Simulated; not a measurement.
# GeAs (doublet): correlated methods under varied settings, part 2 of 2

Gaussian basis; the settings change from run to run. Earlier steps stand in the parts before.

## Step 7: CCSD(T) on UHF/6-31G

in.yaml

```yaml
crystal:
  periodic: [false, false, false]
  atoms:
    - {symbol: Ge, position_ang: [0.000000, 0.000000, 0.000000]}
    - {symbol: As, position_ang: [0.000000, 0.000000, 2.531100]}
basis:
  gaussian: {orbitals: 6-31G}
magnetization: {spin_polarized: true, initial_magnetization: 1}
correlation: {method: ccsd_t, electrons: outside_noble_gas}
```

The run is started by

```bash
> dft run in.yaml --threads 1 --pin off --events-out ev --progress --plain --max-ram 2393MiB
```

The program printed:

```text
Functional definition: HF
  name "HF"
  cite "Fock, Z. Phys. 61, 126 (1930) doi:10.1007/BF01340294"
  parent pbe
  exchange = exact_x
  correlation = 0
504 factors; integrals over basis functions are off by at most 5.4e-4 eV
mean field evaluation 1: about -117248.3672 eV, gradient 9.0e0 eV
mean field evaluation 2: about -117248.3801 eV, gradient 9.0e0 eV
mean field evaluation 4: about -117249.3060 eV, gradient 1.1e0 eV
mean field evaluation 8: about -117249.2961 eV, gradient 5.3e-1 eV
mean field evaluation 16: about -117250.1398 eV, gradient 1.8e-6 eV
mean field evaluation 32: about -117249.7912 eV, gradient 1.0e-3 eV
mean field evaluation 64: about -117250.1280 eV, gradient 3.5e-1 eV
mean field evaluation 96: about -117249.3268 eV, gradient 7.8e-6 eV
mean field evaluation 128: about -117248.7288 eV, gradient 8.2e0 eV
mean field evaluation 160: about -117249.1981 eV, gradient 5.9e0 eV
mean field evaluation 192: about -117249.7912 eV, gradient 7.9e-5 eV
mean field evaluation 224: about -117248.1754 eV, gradient 5.4e-1 eV
mean field evaluation 256: about -117247.1348 eV, gradient 7.4e0 eV
mean field evaluation 288: about -117249.3268 eV, gradient 2.7e-3 eV
mean field evaluation 320: about -117250.0798 eV, gradient 1.1e0 eV
mean field evaluation 352: about -117248.0779 eV, gradient 3.0e0 eV
mean field evaluation 384: about -117248.3624 eV, gradient 2.7e0 eV
mean field evaluation 416: about -117249.6307 eV, gradient 7.2e-3 eV
mean field evaluation 448: about -117248.9230 eV, gradient 1.9e-2 eV
mean field evaluation 480: about -117248.9230 eV, gradient 1.3e-2 eV
mean field evaluation 512: about -117248.8390 eV, gradient 1.5e-1 eV
mean field evaluation 544: about -117249.0206 eV, gradient 5.5e-1 eV
mean field evaluation 576: about -117249.1995 eV, gradient 9.9e-1 eV
mean field evaluation 608: about -117247.9878 eV, gradient 5.5e-2 eV
mean field evaluation 640: about -117246.7576 eV, gradient 4.3e0 eV
mean field evaluation 672: about -117247.9880 eV, gradient 1.2e-3 eV
mean field evaluation 704: about -117247.1898 eV, gradient 2.4e-1 eV
mean field evaluation 736: about -117248.8577 eV, gradient 2.5e0 eV
mean field evaluation 768: about -117249.1563 eV, gradient 5.0e-1 eV
mean field evaluation 800: about -117247.1924 eV, gradient 1.1e-3 eV
mean field evaluation 832: about -117247.6127 eV, gradient 7.2e-1 eV
mean field evaluation 864: about -117246.2962 eV, gradient 1.1e1 eV
mean field evaluation 896: about -117244.0932 eV, gradient 7.9e0 eV
mean field evaluation 928: about -117249.3268 eV, gradient 1.2e-4 eV
mean field -117250.13984688 eV, -4308.8631643737 hartree, gradient 8.9e-6 eV, S^2 1.583664; 22 other end points of the search recorded, 0 dependent functions left out
determinant -117250.13984688 eV, -4308.8631643737 hartree, with singles and doubles -117252.51922351 eV, -4308.9506048520 hartree
determinant -117249.79117618 eV, -4308.8503509616 hartree, with singles and doubles -117252.07310791 eV, -4308.9342104059 hartree
determinant -117249.63070454 eV, -4308.8444537375 hartree, with singles and doubles -117252.42791460 eV, -4308.9472493113 hartree
determinant -117248.92296841 eV, -4308.8184449145 hartree, with singles and doubles -117251.02202867 eV, -4308.8955839564 hartree
determinant -117248.83948615 eV, -4308.8153769983 hartree, with singles and doubles -117252.23572241 eV, -4308.9401863788 hartree
determinant -117248.22225407 eV, -4308.7926941376 hartree, with singles and doubles -117250.65735358 eV, -4308.8821823942 hartree
determinant -117247.98801508 eV, -4308.7840860137 hartree, with singles and doubles -117250.11732120 eV, -4308.8623365702 hartree
determinant -117247.78319224 eV, -4308.7765589128 hartree, with singles and doubles -117250.03148921 eV, -4308.8591823027 hartree
determinant -117247.62816004 eV, -4308.7708615846 hartree, with singles and doubles -117249.89614799 eV, -4308.8542086047 hartree
determinant -117247.19237100 eV, -4308.7548466328 hartree, with singles and doubles -117248.76875390 eV, -4308.8127776361 hartree
determinant -117250.13984688 eV, -4308.8631643737 hartree, with singles and doubles -117252.59234322 eV, -4308.9532919516 hartree
determinant -117249.79117618 eV, -4308.8503509616 hartree, with singles and doubles -117252.19170416 eV, -4308.9385687379 hartree
determinant -117249.63070454 eV, -4308.8444537375 hartree, with singles and doubles -117252.54955934 eV, -4308.9517196730 hartree
determinant -117248.83948615 eV, -4308.8153769983 hartree, with singles and doubles -117252.28264332 eV, -4308.9419106905 hartree
determinant -117249.32684894 eV, -4308.8332872505 hartree, with singles and doubles -117252.50744099 eV, -4308.9501718522 hartree
determinant -117249.32684894 eV, -4308.8332872505 hartree, with singles and doubles -117252.53171357 eV, -4308.9510638532 hartree
28 core orbitals not correlated: weight in the atoms' cores, before any rotation towards them, 0.999 or more for the frozen orbitals, at most 0.000 for the correlated occupied ones
reference -117250.13984688 eV, -4308.8631643737 hartree; 5, 4 occupied and 25, 26 virtual orbitals, 504 factors
second order -1.57535845 eV of doubles, -0.00000000 eV of singles
cycle   1  -2.45249724 eV  change   -9.1e-7 eV  update   2.8e-6
perturbative correction -0.10465945 eV, -0.0038461637 hartree
Total energy: -117252.69700358 eV, -4308.9571381489 hartree
```

It took 35 s on 1 thread of Arm Neoverse V2, shared host; peak memory 0.26 GiB.

From the report: ⟨S²⟩ of the determinant 1.584 (pure doublet: 0.75); correlation -2.5572 eV; T1 0.110; largest double amplitude 0.28. The determinant is far from a pure spin state, so its energy mixes those of several spin states (harmless only where they are near-degenerate, as at dissociation).

## Step 8: BCCD(T)/cc-pVDZ

in.yaml

```yaml
crystal:
  periodic: [false, false, false]
  atoms:
    - {symbol: Ge, position_ang: [0.000000, 0.000000, 0.000000]}
    - {symbol: As, position_ang: [0.000000, 0.000000, 2.531100]}
basis:
  gaussian: {orbitals: cc-pVDZ}
magnetization: {spin_polarized: false, initial_magnetization: 1}
hamiltonian: {xc: {name: PBE}, pseudopotentials: {relativity: scalar}}
correlation: {method: bccd_t, electrons: outside_noble_gas}
scf: {lower_state_search: full}
```

Same command.

The program printed:

```text
Functional definition: PBE
  name "PBE"
  cite "Perdew, Burke & Ernzerhof, Phys. Rev. Lett. 77, 3865 (1996) doi:10.1103/PhysRevLett.77.3865"
  parent pbe
  parameter kappa = 0.804
  parameter beta = 0.06672455060314922
  exchange = pbe_x(kappa = kappa, mu = beta*pi^2/3)
  correlation = pbe_c(beta = beta)
660 factors; integrals over basis functions are off by at most 1.0e-3 eV
mean field evaluation 1: about -118331.4626 eV, gradient 1.5e1 eV
mean field evaluation 2: about -118331.4624 eV, gradient 1.5e1 eV
mean field evaluation 4: about -118331.8292 eV, gradient 1.1e1 eV
mean field evaluation 8: about -118332.5292 eV, gradient 2.3e0 eV
mean field evaluation 16: about -118332.5703 eV, gradient 1.2e-6 eV
mean field evaluation 32: about -118332.4504 eV, gradient 3.7e0 eV
mean field evaluation 64: about -118332.2603 eV, gradient 1.1e0 eV
mean field evaluation 96: about -118320.6339 eV, gradient 2.8e1 eV
mean field evaluation 128: about -118332.5700 eV, gradient 1.8e-1 eV
mean field evaluation 160: about -118331.9449 eV, gradient 1.3e-2 eV
mean field evaluation 192: about -118325.6470 eV, gradient 3.1e1 eV
mean field -118332.57028080 eV, -4348.6417491224 hartree, gradient 2.8e-6 eV, S^2 0.750000; 15 other end points of the search recorded, 0 dependent functions left out
unrestricted determinant -118260.92515973 eV, -4346.0088394860 hartree, S^2 1.5848
28 core orbitals not correlated: weight in the atoms' cores, before any rotation towards them, 0.999 or more for the frozen orbitals, at most 0.000 for the correlated occupied ones
reference -118259.08272674 eV, -4345.9411313223 hartree; 5, 4 occupied and 21, 22 virtual orbitals, 660 factors
second order -5.11515925 eV of doubles, -0.36997264 eV of singles
cycle   1  -5.15565703 eV  change    3.1e-1 eV  update   1.7e-1
cycle   2  -5.48186582 eV  change   -3.3e-1 eV  update   1.2e-1
cycle   3  -5.59909853 eV  change   -1.2e-1 eV  update   3.4e-2
cycle   4  -5.64220946 eV  change   -4.3e-2 eV  update   2.0e-2
cycle   5  -5.66135920 eV  change   -1.9e-2 eV  update   1.5e-2
cycle   6  -5.67528175 eV  change   -1.4e-2 eV  update   1.1e-2
cycle   7  -5.68354363 eV  change   -8.3e-3 eV  update   8.5e-3
cycle   8  -5.69069632 eV  change   -7.2e-3 eV  update   6.5e-3
cycle   9  -5.69786417 eV  change   -7.2e-3 eV  update   4.2e-3
cycle  10  -5.69287130 eV  change    5.0e-3 eV  update   2.7e-3
cycle  11  -5.69948852 eV  change   -6.6e-3 eV  update   1.7e-3
cycle  12  -5.69419608 eV  change    5.3e-3 eV  update   1.0e-3
cycle  13  -5.69702073 eV  change   -2.8e-3 eV  update   5.7e-4
cycle  14  -5.69640271 eV  change    6.2e-4 eV  update   2.2e-4
cycle  15  -5.69605167 eV  change    3.5e-4 eV  update   1.1e-4
cycle  16  -5.69614771 eV  change   -9.6e-5 eV  update   6.4e-5
cycle  17  -5.69619939 eV  change   -5.2e-5 eV  update   2.9e-5
cycle  18  -5.69618873 eV  change    1.1e-5 eV  update   8.8e-6
cycle  19  -5.69618400 eV  change    4.7e-6 eV  update   4.2e-6
perturbative correction -0.32439251 eV, -0.0119212049 hartree
Total energy: -118265.10330325 eV, -4346.1623834283 hartree
Relativity: scalar
```

Run time: 16 s. Hardware: 1 thread of Arm Neoverse V2, shared host; peak memory 0.26 GiB.

From the report: correlation -6.0206 eV; largest double amplitude 0.19.

## Step 9: CASCI(9,5)/cc-pVDZ

in.yaml

```yaml
crystal:
  periodic: [false, false, false]
  atoms:
    - {symbol: Ge, position_ang: [0.000000, 0.000000, 0.000000]}
    - {symbol: As, position_ang: [0.000000, 0.000000, 2.531100]}
basis:
  gaussian: {orbitals: cc-pVDZ}
magnetization: {spin_polarized: false, initial_magnetization: 1}
correlation: {active_space: {window: {electrons: 9, orbitals: 5}, fixed_orbitals: true, states: [{multiplicity: 2, weights: [1, 1, 1]}], root: 0}}
```

The command is unchanged.

The program printed:

```text
Functional definition: HF
  name "HF"
  cite "Fock, Z. Phys. 61, 126 (1930) doi:10.1007/BF01340294"
  parent pbe
  exchange = exact_x
  correlation = 0
1049 factors; integrals over basis functions are off by at most 1.6e-7 eV
mean field evaluation 1: about -117265.2379 eV, gradient 1.2e1 eV
mean field evaluation 2: about -117265.2872 eV, gradient 1.2e1 eV
mean field evaluation 4: about -117266.1833 eV, gradient 1.6e0 eV
mean field evaluation 8: about -117266.2598 eV, gradient 3.0e-1 eV
mean field evaluation 16: about -117266.2661 eV, gradient 1.6e-6 eV
mean field evaluation 32: about -117264.3362 eV, gradient 9.4e0 eV
mean field evaluation 64: about -117266.2661 eV, gradient 3.8e-5 eV
mean field evaluation 96: about -117265.0606 eV, gradient 7.4e-3 eV
mean field -117266.26607324 eV, -4309.4557922617 hartree, gradient 1.6e-6 eV, S^2 0.750000; 10 other end points of the search recorded, 0 dependent functions left out
reference -117266.26607324 eV, -4309.4557922617 hartree; 33, 32 occupied and 21, 22 virtual orbitals, 1049 factors
state -117266.26607324 eV, -4309.4557922617 hartree
state -117265.84481057 eV, -4309.4403111441 hartree
state -117264.56594230 eV, -4309.3933136018 hartree
Total energy: -117266.26607324 eV, -4309.4557922617 hartree
```

Wall time 6 s (1 thread of Arm Neoverse V2, shared host); peak memory 0.26 GiB.

From the report: 1 determinant; active occupations (of the averaged states) 2.00, 2.00, 1.67, 1.67, 1.67. With so small a space the active step adds no correlation: the energy is the mean field's.

## Step 10: BCCD(T) on ROHF/cc-pVDZ

in.yaml

```yaml
crystal:
  periodic: [false, false, false]
  atoms:
    - {symbol: Ge, position_ang: [0.000000, 0.000000, 0.000000]}
    - {symbol: As, position_ang: [0.000000, 0.000000, 2.531100]}
basis:
  gaussian: {orbitals: cc-pVDZ}
magnetization: {spin_polarized: false, initial_magnetization: 1}
correlation: {method: bccd_t, electrons: valence}
scf: {omitted_lower_state_checks: [cluster_reference]}
```

The command is unchanged.

The program printed:

```text
Functional definition: HF
  name "HF"
  cite "Fock, Z. Phys. 61, 126 (1930) doi:10.1007/BF01340294"
  parent pbe
  exchange = exact_x
  correlation = 0
these checks for a lower state are left out or cut short: cluster_reference
658 factors; integrals over basis functions are off by at most 1.0e-3 eV
mean field evaluation 1: about -117265.3033 eV, gradient 1.2e1 eV
mean field evaluation 2: about -117265.3038 eV, gradient 1.2e1 eV
mean field evaluation 4: about -117266.1855 eV, gradient 1.5e0 eV
mean field evaluation 8: about -117266.2598 eV, gradient 2.9e-1 eV
mean field evaluation 16: about -117265.8448 eV, gradient 5.8e0 eV
mean field evaluation 32: about -117265.0605 eV, gradient 2.8e-6 eV
mean field evaluation 64: about -117266.2614 eV, gradient 2.7e-1 eV
mean field -117266.26601731 eV, -4309.4557902061 hartree, gradient 2.1e-6 eV, S^2 0.750000; 10 other end points of the search recorded, 0 dependent functions left out
18 core orbitals not correlated: weight in the atoms' cores, before any rotation towards them, 1.000 or more for the frozen orbitals, at most 0.000 for the correlated occupied ones
reference -117266.26601731 eV, -4309.4557902061 hartree; 15, 14 occupied and 21, 22 virtual orbitals, 658 factors
second order -5.34188585 eV of doubles, -0.05059866 eV of singles
cycle   1  -5.65422064 eV  change   -2.6e-1 eV  update   1.3e-1
cycle   2  -5.89702418 eV  change   -2.4e-1 eV  update   6.0e-2
cycle   3  -6.02634467 eV  change   -1.3e-1 eV  update   4.3e-2
cycle   4  -6.03298440 eV  change   -6.6e-3 eV  update   2.0e-2
cycle   5  -6.03069013 eV  change    2.3e-3 eV  update   1.3e-2
cycle   6  -6.03619454 eV  change   -5.5e-3 eV  update   8.8e-3
cycle   7  -6.03696401 eV  change   -7.7e-4 eV  update   6.9e-3
cycle   8  -6.04762026 eV  change   -1.1e-2 eV  update   5.4e-3
cycle   9  -6.04566425 eV  change    2.0e-3 eV  update   3.4e-3
cycle  10  -6.05339519 eV  change   -7.7e-3 eV  update   2.2e-3
cycle  11  -6.04798204 eV  change    5.4e-3 eV  update   1.5e-3
cycle  12  -6.05013359 eV  change   -2.2e-3 eV  update   7.1e-4
cycle  13  -6.05010957 eV  change    2.4e-5 eV  update   3.0e-4
cycle  14  -6.05007758 eV  change    3.2e-5 eV  update   1.8e-4
cycle  15  -6.04984110 eV  change    2.4e-4 eV  update   1.0e-4
cycle  16  -6.05000010 eV  change   -1.6e-4 eV  update   6.4e-5
cycle  17  -6.05005144 eV  change   -5.1e-5 eV  update   3.3e-5
cycle  18  -6.05004714 eV  change    4.3e-6 eV  update   1.3e-5
perturbative correction -0.37936689 eV, -0.0139414761 hartree
Total energy: -117272.69543134 eV, -4309.6920668137 hartree
Checks for a lower state left out: cluster_reference
```

Wall time 8 s (1 thread of Arm Neoverse V2, shared host); peak memory 0.26 GiB.

From the report: correlation -6.4294 eV; largest double amplitude 0.18.

## Step 11: All runs side by side

Where basis and cores are those of an earlier RCCSDT(Q)/cc-pVDZ run (-117271.8897 eV), and the state is the same kind, the miss against it is given. † marks a result that the program doubts.

| level | correlated | functions | energy (eV) | from RCCSDT(Q) (meV) | time |
| --- | --- | --- | --- | --- | --- |
| MP2 on UHF/def2-SVPD | outside noble gas | 76 | -117257.5799 |  | 26 s |
| NEVPT4(SD)(5,4)/cc-pVDZ (beside a point charge) | outside noble gas | 54 | -117271.7824 |  | 11 s |
| CCSDT(Q)/B on ROHF/6-31G | outside noble gas | 58 | -117252.7462 |  | 31 s |
| CCSDT on ROHF/STO-3G † | outside noble gas | 36 | -115948.0891 |  | 9.5 s |
| MRCISD+Q(relaxed)(5,3)/cc-pVDZ † | outside noble gas | 54 | -117271.7523 | 137.4 | 9.5 s |
| CCSD(T) on UHF/6-31G | outside noble gas | 58 | -117252.6970 |  | 35 s |
| BCCD(T)/cc-pVDZ (on PBE orbitals, relativity set) | outside noble gas | 54 | -118265.1033 |  | 16 s |
| CASCI(9,5)/cc-pVDZ (lowest root of an average) |  | 54 | -117266.2661 |  | 6 s |
| BCCD(T) on ROHF/cc-pVDZ | valence | 54 | -117272.6954 |  | 8 s |

## Step 12: Results

The summary covers parts 1 to 2.

```
quantity                                                value
    runs                                                    9
quickest  CASCI(9,5)/cc-pVDZ (lowest root of an average), 6 s
 slowest                           CCSD(T) on UHF/6-31G, 35 s
```

Total energies in different bases, with other cores or another treatment of relativity can't be set against each other. CCSD(T) on UHF/6-31G took 6 times as long as CASCI(9,5)/cc-pVDZ (lowest root of an average); the jobs differ in more than the method.
